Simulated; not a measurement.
# PdSb (SbPd-type): how the settings move a single-point run

Aim: see which settings change the result for PdSb (SbPd-type), by how much, and at what cost.

The COD entry's cell or inner coordinates are ideal or old and differ from later refinements, so a difference from it is no clean test against experiment.

Computed with an electronic-structure code (reference: DFT PBE, scalar-relativistic, plane waves, PAW, unless a step's input says otherwise).

1 further run of the same task is left out (it didn't finish). Runs told in other sessions of the task aren't counted.

**1. The system as given**

The structure is hexagonal, space group P6_3/mmc (No. 194). The conventional cell has a = 4.070 Å, b = 4.070 Å, c = 5.582 Å, α = 90.00°, β = 90.00°, γ = 120.00°. Around Sb (site symmetry -6m2) lie 6 Pd at 2.73 Å. Pd (site symmetry -3m) is surrounded by 6 Sb at 2.73 Å and 2 Pd at 2.79 Å.

Coordinates:

```
Sb Pd
1.0
     4.07000    0.00000    0.00000
    -2.03500    3.52472    0.00000
     0.00000    0.00000    5.58200
Sb Pd
2 2
Direct
  0.33333 0.66667 0.25000
  0.66667 0.33333 0.75000
  0.00000 0.00000 0.00000
  0.00000 0.00000 0.50000
```

**2. Reference**

input.yaml

```yaml
crystal:
  lattice:
    - [4.0699982506, 0.0, 0.0]
    - [-2.0349991253, 3.5247218785, 0.0]
    - [0.0, 0.0, 5.5819996159]
  atoms:
    - { symbol: Sb, position: [0.3333333333, 0.6666666667, 0.25] }
    - { symbol: Sb, position: [0.6666666667, 0.3333333333, 0.75] }
    - { symbol: Pd, position: [0.0, 0.0, 0.0] }
    - { symbol: Pd, position: [0.0, 0.0, 0.5] }
basis:
  ecutwfc: 420
  ecutrho_ratio: 4
kpoints:
  mp_grid: { grid: [6, 6, 4] }
hamiltonian:
  xc: pbe
scf:
  occupations: { method: gaussian, width: 0.05 }
output:
  forces: true
  stress: true
  eigenvalues: true
```

The run is started by

```console
dft run input.yaml --threads 4 --pin off --max-ram 8192MiB --backend cpu --events-out ev --progress --plain --runs-dir out
```

From the output:

```text
[...]
Basis set: ecut = 420 eV, 1579 PW (Γ), exchange–correlation on 60×60×80 points (8 copies of the dense FFT grid, shifted against one another)
[...]
k-points: 21 of 144
[...]
SCF iter   1: F=—  HF=-26916.303206 eV  |F-HF|=—  |Δ(HF+E_count)|=         —  Δρ=3.10e-3  dr2=1.49e-3  ethr=1.77e-3  ⟨swp⟩=7.0  Hψ=3500  notcnv=0  defer=3
preconditioner: auto → LDOS  [insulator: Δε(μ)=0.084 eV  Ē_g=18.617 eV  σ=0.050 eV  W_gap=0.56  n_scr=22 (ndim 8)  ℏωp=29.3 eV  f_vac=0.011  D(μ)=1.94/eV (n_scr^D=8)  ε∞_Penn≈3.5  β→1.0]
SCF iter   2: F=—  HF=-26916.304305 eV  |F-HF|=—  |Δ(HF+E_count)|=   1.10e-3  Δρ=4.47e-4  dr2=9.63e-5  ethr=2.26e-6  ⟨swp⟩=2.4  Hψ=1655  notcnv=0  defer=8
[...]
SCF iter   5: F=—  HF=-26916.304275 eV  |F-HF|=—  |Δ(HF+E_count)|=   6.91e-8  Δρ=1.18e-5  dr2=1.05e-7  ethr=4.95e-10  ⟨swp⟩=2.0  Hψ=1474  notcnv=0  defer=3
SCF iter   6: F=-26916.304275 eV  HF=-26916.304275 eV  |F-HF|=4.80e-10  |Δ(HF+E_count)|=   2.06e-8  Δρ=2.11e-6  dr2=1.46e-9  ethr=1.52e-10  ⟨swp⟩=7.6  Hψ=3163  notcnv=0
[...]
SCF converged after 6 iterations
Free energy (F): -26916.304275 eV
[...]
E sigma→0 (E₀):  -26916.303072 eV
[...]
Fermi energy:    15.496373 eV
[...]
  P = ⅓ Tr σ = 6.3552 GPa (63.552 kbar)
[...]
```

Wall time 1.5 s (4 threads of Arm Neoverse V1, shared host); peak memory 0.41 GiB.

**3. Changed: xc r2scan, occupations.method cold, occupations.width 0.001, scf.algorithm density_mixing**

input.yaml

```yaml
crystal:
  lattice:
    - [4.059521757516, -2.87931388224e-11, 0.0]
    - [-2.029760878733, 3.515648969239, 0.0]
    - [0.0, 0.0, 5.610847960223]
  atoms:
    - { symbol: Sb, position: [0.3333333333333, 0.6666666666667, 0.25] }
    - { symbol: Sb, position: [0.6666666666667, 0.3333333333333, 0.75] }
    - { symbol: Pd, position: [-2.561279137922e-36, -5.122558275906e-36, 1.150083647982e-35] }
    - { symbol: Pd, position: [-1.422932854401e-36, -2.845865708837e-36, 0.5] }
basis:
  ecutwfc: 420
  ecutrho_ratio: 4
kpoints:
  mp_grid: { grid: [6, 6, 4] }
hamiltonian:
  xc: r2scan
scf:
  occupations: { method: cold, width: 0.001 }
  algorithm: density_mixing
output:
  forces: true
  stress: true
  write_density: true
  write_potential: true
  elf: true
  volumetric_format: npy
```

The run is started by

```console
dft run input.yaml --threads 4 --pin off --max-ram 8192MiB --backend cpu --events-out ev --progress --plain --runs-dir out
```

Standard output, cut to the lines that bear on the results:

```text
Warning: basis.ecutwfc = 420 eV is below the records' recommended 500 eV, and the density's cutoff is lower with it unless basis.ecutrho_ratio is high enough to keep the records' density cutoff: compare with a run at a higher cutoff
Warning: basis.ecutrho_ratio = 4 (ecutrho = 1680 eV) is below the records' recommended 2000 eV
Warning: RAYON_NUM_THREADS=4 ignored (pool sized by the plan → 4); use --threads N
[...]
Pseudopotentials: kind: paw
Pseudopotential: Sb, paw, valence charge 15, recommended cutoff 500 eV (meta_gga), Sb.paw
Pseudopotential: Pd, paw, valence charge 18, recommended cutoff 500 eV (meta_gga), Pd.paw
Functional definition: r2SCAN
[...]
Crystal: 4 atoms, lattice volume = 80.077 Å³
Basis set: ecut = 420 eV, 1555 PW (Γ), exchange–correlation on 120×120×160 points (64 copies of the dense FFT grid, shifted against one another)
Bands: 40, of which v1, the nominal top of the filled ones, is band 33 counted from 1 (32 counted from 0)
Symmetry: 24 space group operations
Space group: P63/mmc (ITA 194), of the structure as read, at distance tolerance 4.3e-5 Å
k-points: 21 of 144
[...]
SCF iter   1: F=—  HF=-26971.402492 eV  |F-HF|=—  |Δ(HF+E_count)|=         —  Δρ=9.64e-3  dr2=5.17e-2  dr2_τ=2.40e-2  ethr=1.77e-3  ⟨swp⟩=7.1  Hψ=3543  notcnv=0
[...]
SCF iter  16: F=-26971.438098 eV  HF=-26971.438098 eV  |F-HF|=9.19e-8  |Δ(HF+E_count)|=   8.26e-7  S|Δr|=    0.00e0  Δρ=7.92e-6  dr2=1.41e-8  dr2_τ=1.15e-9  ethr=1.52e-10  ⟨swp⟩=13.5  Hψ=5950  notcnv=0
[...]
SCF converged after 16 iterations
Stability not checked: this state was not tested for a lower state beside it, because cold or Methfessel-Paxton smearing, or corrected tetrahedra, fill the levels in a way that the test cannot read (fill_not_monotonic; see scf.lower_state_search)
Free energy (F): -26971.438098 eV
[...]
E sigma→0 (E₀):  -26971.438089 eV
Entropy (-TS):   -0.000028 eV (-0.007 meV/atom)
Fermi energy:    15.452766 eV
[...]
--- Forces (eV/Å), atoms counted from 1 ---
  atom   1  Sb     0.00000000     0.00000000     0.00000000
  atom   2  Sb    -0.00000000    -0.00000000    -0.00000000
  atom   3  Pd    -0.00000000     0.00000000    -0.00000000
  atom   4  Pd    -0.00000000    -0.00000000     0.00000000
[...]
--- Stress (GPa, compression-positive) ---
        3.674727      -0.000000      -0.000000
       -0.000000       3.674727       0.000000
       -0.000000       0.000000       3.623482
  P = ⅓ Tr σ = 3.6576 GPa (36.576 kbar)
--- Band table (eV; the first three rows and the last of 21) ---
[...]
```

Wall time 4.5 s (4 threads of Arm Neoverse V1, shared host); peak memory 0.56 GiB.

A change of functional puts the total energy on another scale; the pressure goes from 6.4 to 3.7 GPa. The smearing and cell changed too. The cutoff is under what these potentials recommend, as the log warns, so basis error is mixed in.

**4. Changed: accuracy high**

input.yaml

```yaml
crystal:
  lattice:
    - [4.059521757516, -2.87931388224e-11, 0.0]
    - [-2.029760878733, 3.515648969239, 0.0]
    - [0.0, 0.0, 5.610847960223]
  atoms:
    - { symbol: Sb, position: [0.3333333333333, 0.6666666666667, 0.25] }
    - { symbol: Sb, position: [0.6666666666667, 0.3333333333333, 0.75] }
    - { symbol: Pd, position: [-2.561279137922e-36, -5.122558275906e-36, 1.150083647982e-35] }
    - { symbol: Pd, position: [-1.422932854401e-36, -2.845865708837e-36, 0.5] }
basis:
  ecutwfc: 420
  ecutrho_ratio: 4
kpoints:
  mp_grid: { grid: [6, 6, 4] }
hamiltonian:
  xc: pbe
scf:
  occupations: { method: gaussian, width: 0.05 }
output:
  forces: true
  stress: true
accuracy: high
```

The run is started by

```console
dft run input.yaml --threads 4 --pin off --max-ram 8192MiB --backend cpu --events-out ev --progress --plain --runs-dir out
```

Standard output, cut to the lines that bear on the results:

```text
Warning: RAYON_NUM_THREADS=4 ignored (pool sized by the plan → 4); use --threads N
[...]
Pseudopotentials: kind: paw
Pseudopotential: Sb, paw, valence charge 15, recommended cutoff 420 eV (normal), Sb.paw
Pseudopotential: Pd, paw, valence charge 18, recommended cutoff 420 eV (normal), Pd.paw
Functional definition: PBE
[...]
Crystal: 4 atoms, lattice volume = 80.077 Å³
Basis set: ecut = 420 eV, 1555 PW (Γ), exchange–correlation on 64×64×90 points (8 copies of the dense FFT grid, shifted against one another)
Bands: 38, of which v1, the nominal top of the filled ones, is band 33 counted from 1 (32 counted from 0)
Symmetry: 24 space group operations
Space group: P63/mmc (ITA 194), of the structure as read, at distance tolerance 4.3e-5 Å
k-points: 21 of 144
[...]
SCF iter   1: F=—  HF=-26916.303775 eV  |F-HF|=—  |Δ(HF+E_count)|=         —  Δρ=2.89e-3  dr2=1.33e-3  ethr=1.77e-3  ⟨swp⟩=6.4  Hψ=3196  notcnv=0
[...]
SCF iter   8: F=-26916.304858 eV  HF=-26916.304858 eV  |F-HF|=0.00e0  |Δ(HF+E_count)|=  7.28e-12  Δρ=4.72e-8  dr2=1.11e-12  ethr=1.00e-12  ⟨swp⟩=4.9  Hψ=2701  notcnv=0
[...]
SCF converged after 8 iterations
Free energy (F): -26916.304858 eV
[...]
E sigma→0 (E₀):  -26916.303421 eV
Entropy (-TS):   -0.002875 eV (-0.719 meV/atom)
Fermi energy:    15.496707 eV
[...]
--- Forces (eV/Å), atoms counted from 1 ---
  atom   1  Sb     0.00000000     0.00000000     0.00000000
  atom   2  Sb    -0.00000000    -0.00000000    -0.00000000
  atom   3  Pd    -0.00000000    -0.00000000     0.00000000
  atom   4  Pd    -0.00000000     0.00000000     0.00000000
[...]
--- Stress (GPa, compression-positive) ---
        6.418086      -0.000000       0.000000
       -0.000000       6.418086       0.000000
        0.000000       0.000000       6.280756
  P = ⅓ Tr σ = 6.3723 GPa (63.723 kbar)
```

Run time: 1.4 s. Hardware: 4 threads of Arm Neoverse V1, shared host; peak memory 0.41 GiB.

Changing the accuracy level and cell leaves the energy as it was (-0.1 meV/atom).

**5. Changing settings: ecutwfc 300 eV**

input.yaml

```yaml
crystal:
  lattice:
    - [4.059521757516, -2.87931388224e-11, 0.0]
    - [-2.029760878733, 3.515648969239, 0.0]
    - [0.0, 0.0, 5.610847960223]
  atoms:
    - { symbol: Sb, position: [0.3333333333333, 0.6666666666667, 0.25] }
    - { symbol: Sb, position: [0.6666666666667, 0.3333333333333, 0.75] }
    - { symbol: Pd, position: [-2.561279137922e-36, -5.122558275906e-36, 1.150083647982e-35] }
    - { symbol: Pd, position: [-1.422932854401e-36, -2.845865708837e-36, 0.5] }
basis:
  ecutwfc: "300 eV"
  ecutrho_ratio: 4
kpoints:
  mp_grid: { grid: [6, 6, 4] }
hamiltonian:
  xc: pbe
scf:
  occupations: { method: gaussian, width: 0.05 }
output:
  forces: true
  stress: true
```

The run is started by

```console
dft run input.yaml --threads 4 --pin off --max-ram 8192MiB --backend cpu --events-out ev --progress --plain --runs-dir out
```

Standard output, cut to the lines that bear on the results:

```text
Warning: basis.ecutwfc = 300 eV is below the records' recommended 420 eV, and the density's cutoff is lower with it unless basis.ecutrho_ratio is high enough to keep the records' density cutoff: compare with a run at a higher cutoff
Warning: basis.ecutrho_ratio = 4 (ecutrho = 1200 eV) is below the records' recommended 1680 eV
Warning: RAYON_NUM_THREADS=4 ignored (pool sized by the plan → 4); use --threads N
[...]
Pseudopotentials: kind: paw
Pseudopotential: Sb, paw, valence charge 15, recommended cutoff 420 eV (normal), Sb.paw
Pseudopotential: Pd, paw, valence charge 18, recommended cutoff 420 eV (normal), Pd.paw
Functional definition: PBE
[...]
Crystal: 4 atoms, lattice volume = 80.077 Å³
Basis set: ecut = 300 eV, 939 PW (Γ), exchange–correlation on 48×48×64 points (8 copies of the dense FFT grid, shifted against one another)
Bands: 38, of which v1, the nominal top of the filled ones, is band 33 counted from 1 (32 counted from 0)
Symmetry: 24 space group operations
Space group: P63/mmc (ITA 194), of the structure as read, at distance tolerance 4.3e-5 Å
k-points: 21 of 144
[...]
SCF iter   1: F=—  HF=-26915.728040 eV  |F-HF|=—  |Δ(HF+E_count)|=         —  Δρ=7.39e-3  dr2=1.33e-2  ethr=1.77e-3  ⟨swp⟩=6.2  Hψ=3092  notcnv=0
[...]
SCF iter   6: F=-26915.725811 eV  HF=-26915.725811 eV  |F-HF|=3.17e-9  |Δ(HF+E_count)|=   3.02e-7  Δρ=2.96e-6  dr2=8.22e-9  ethr=1.52e-10  ⟨swp⟩=3.0  Hψ=3172  notcnv=0
[...]
SCF converged after 6 iterations
Free energy (F): -26915.725811 eV
[...]
E sigma→0 (E₀):  -26915.724291 eV
Entropy (-TS):   -0.003040 eV (-0.760 meV/atom)
Fermi energy:    15.494625 eV
[...]
--- Forces (eV/Å), atoms counted from 1 ---
  atom   1  Sb     0.00000000     0.00000000     0.00000000
  atom   2  Sb    -0.00000000    -0.00000000    -0.00000000
  atom   3  Pd    -0.00000000     0.00000000     0.00000000
  atom   4  Pd    -0.00000000    -0.00000000     0.00000000
[...]
--- Stress (GPa, compression-positive) ---
        6.942595      -0.000000       0.000000
       -0.000000       6.942595       0.000000
        0.000000       0.000000       6.587369
  P = ⅓ Tr σ = 6.8242 GPa (68.242 kbar)
```

It took 0.78 s on 4 threads of Arm Neoverse V1, shared host; peak memory 0.34 GiB.

Changing the cutoff and cell moves the energy by +144.6 meV/atom, and the pressure goes from 6.4 to 6.8 GPa. More than one kind of setting changed, and this run alone doesn't tell their shares apart. The log warns that the cutoff is under what these potentials recommend, so the shift holds truncation error.

**6. Comparison**

```
                                                                                         run     ending                 energy change  pressure (GPa)  gap (eV)  force (eV/Å)  cycles    time
                                                                                   reference  converged                             0             6.4      0.00          0.00       6   1.5 s
1: xc r2scan, occupations.method cold, occupations.width 0.001, scf.algorithm density_mixing  converged                not comparable             3.7      0.00          0.00      16   4.5 s
                                                                            2: accuracy high  converged    -0.1 meV/atom (other cell)             6.4      0.00          0.00       8   1.4 s
                                                                           3: ecutwfc 300 eV  converged  +144.6 meV/atom (other cell)             6.8      0.00          0.00       6  0.78 s
```

Times don't compare one to one where runs were asked for different outputs or read a saved state (see the inputs); cycles may leave out searches for a lower state.

Residual by cycle in the longest SCF loop of each run; runs are numbered as in the table. The quantity is the density residual dr2, in eV.

```
cycle  reference    run 1    run 2   run 3
    1    0.00149   0.0517  0.00133  0.0133
    2     9.6e-5   0.0341   6.9e-5  0.0177
    4     3.3e-7   0.0272   2.8e-7  5.8e-6
    5     1.1e-7    0.021   1.1e-7  1.1e-6
    6     1.5e-9   0.0106   1.4e-9  8.2e-9
    8          -  0.00266  1.1e-12       -
    9          -  0.00143        -       -
   11          -   1.2e-4        -       -
   12          -   2.5e-5        -       -
   13          -   5.2e-6        -       -
   15          -   2.0e-7        -       -
   16          -   1.4e-8        -       -
```

**Reading.** Runs 1 and 3 ran under the cutoff that the potentials recommend, as the log warns, so basis error is mixed into their values.
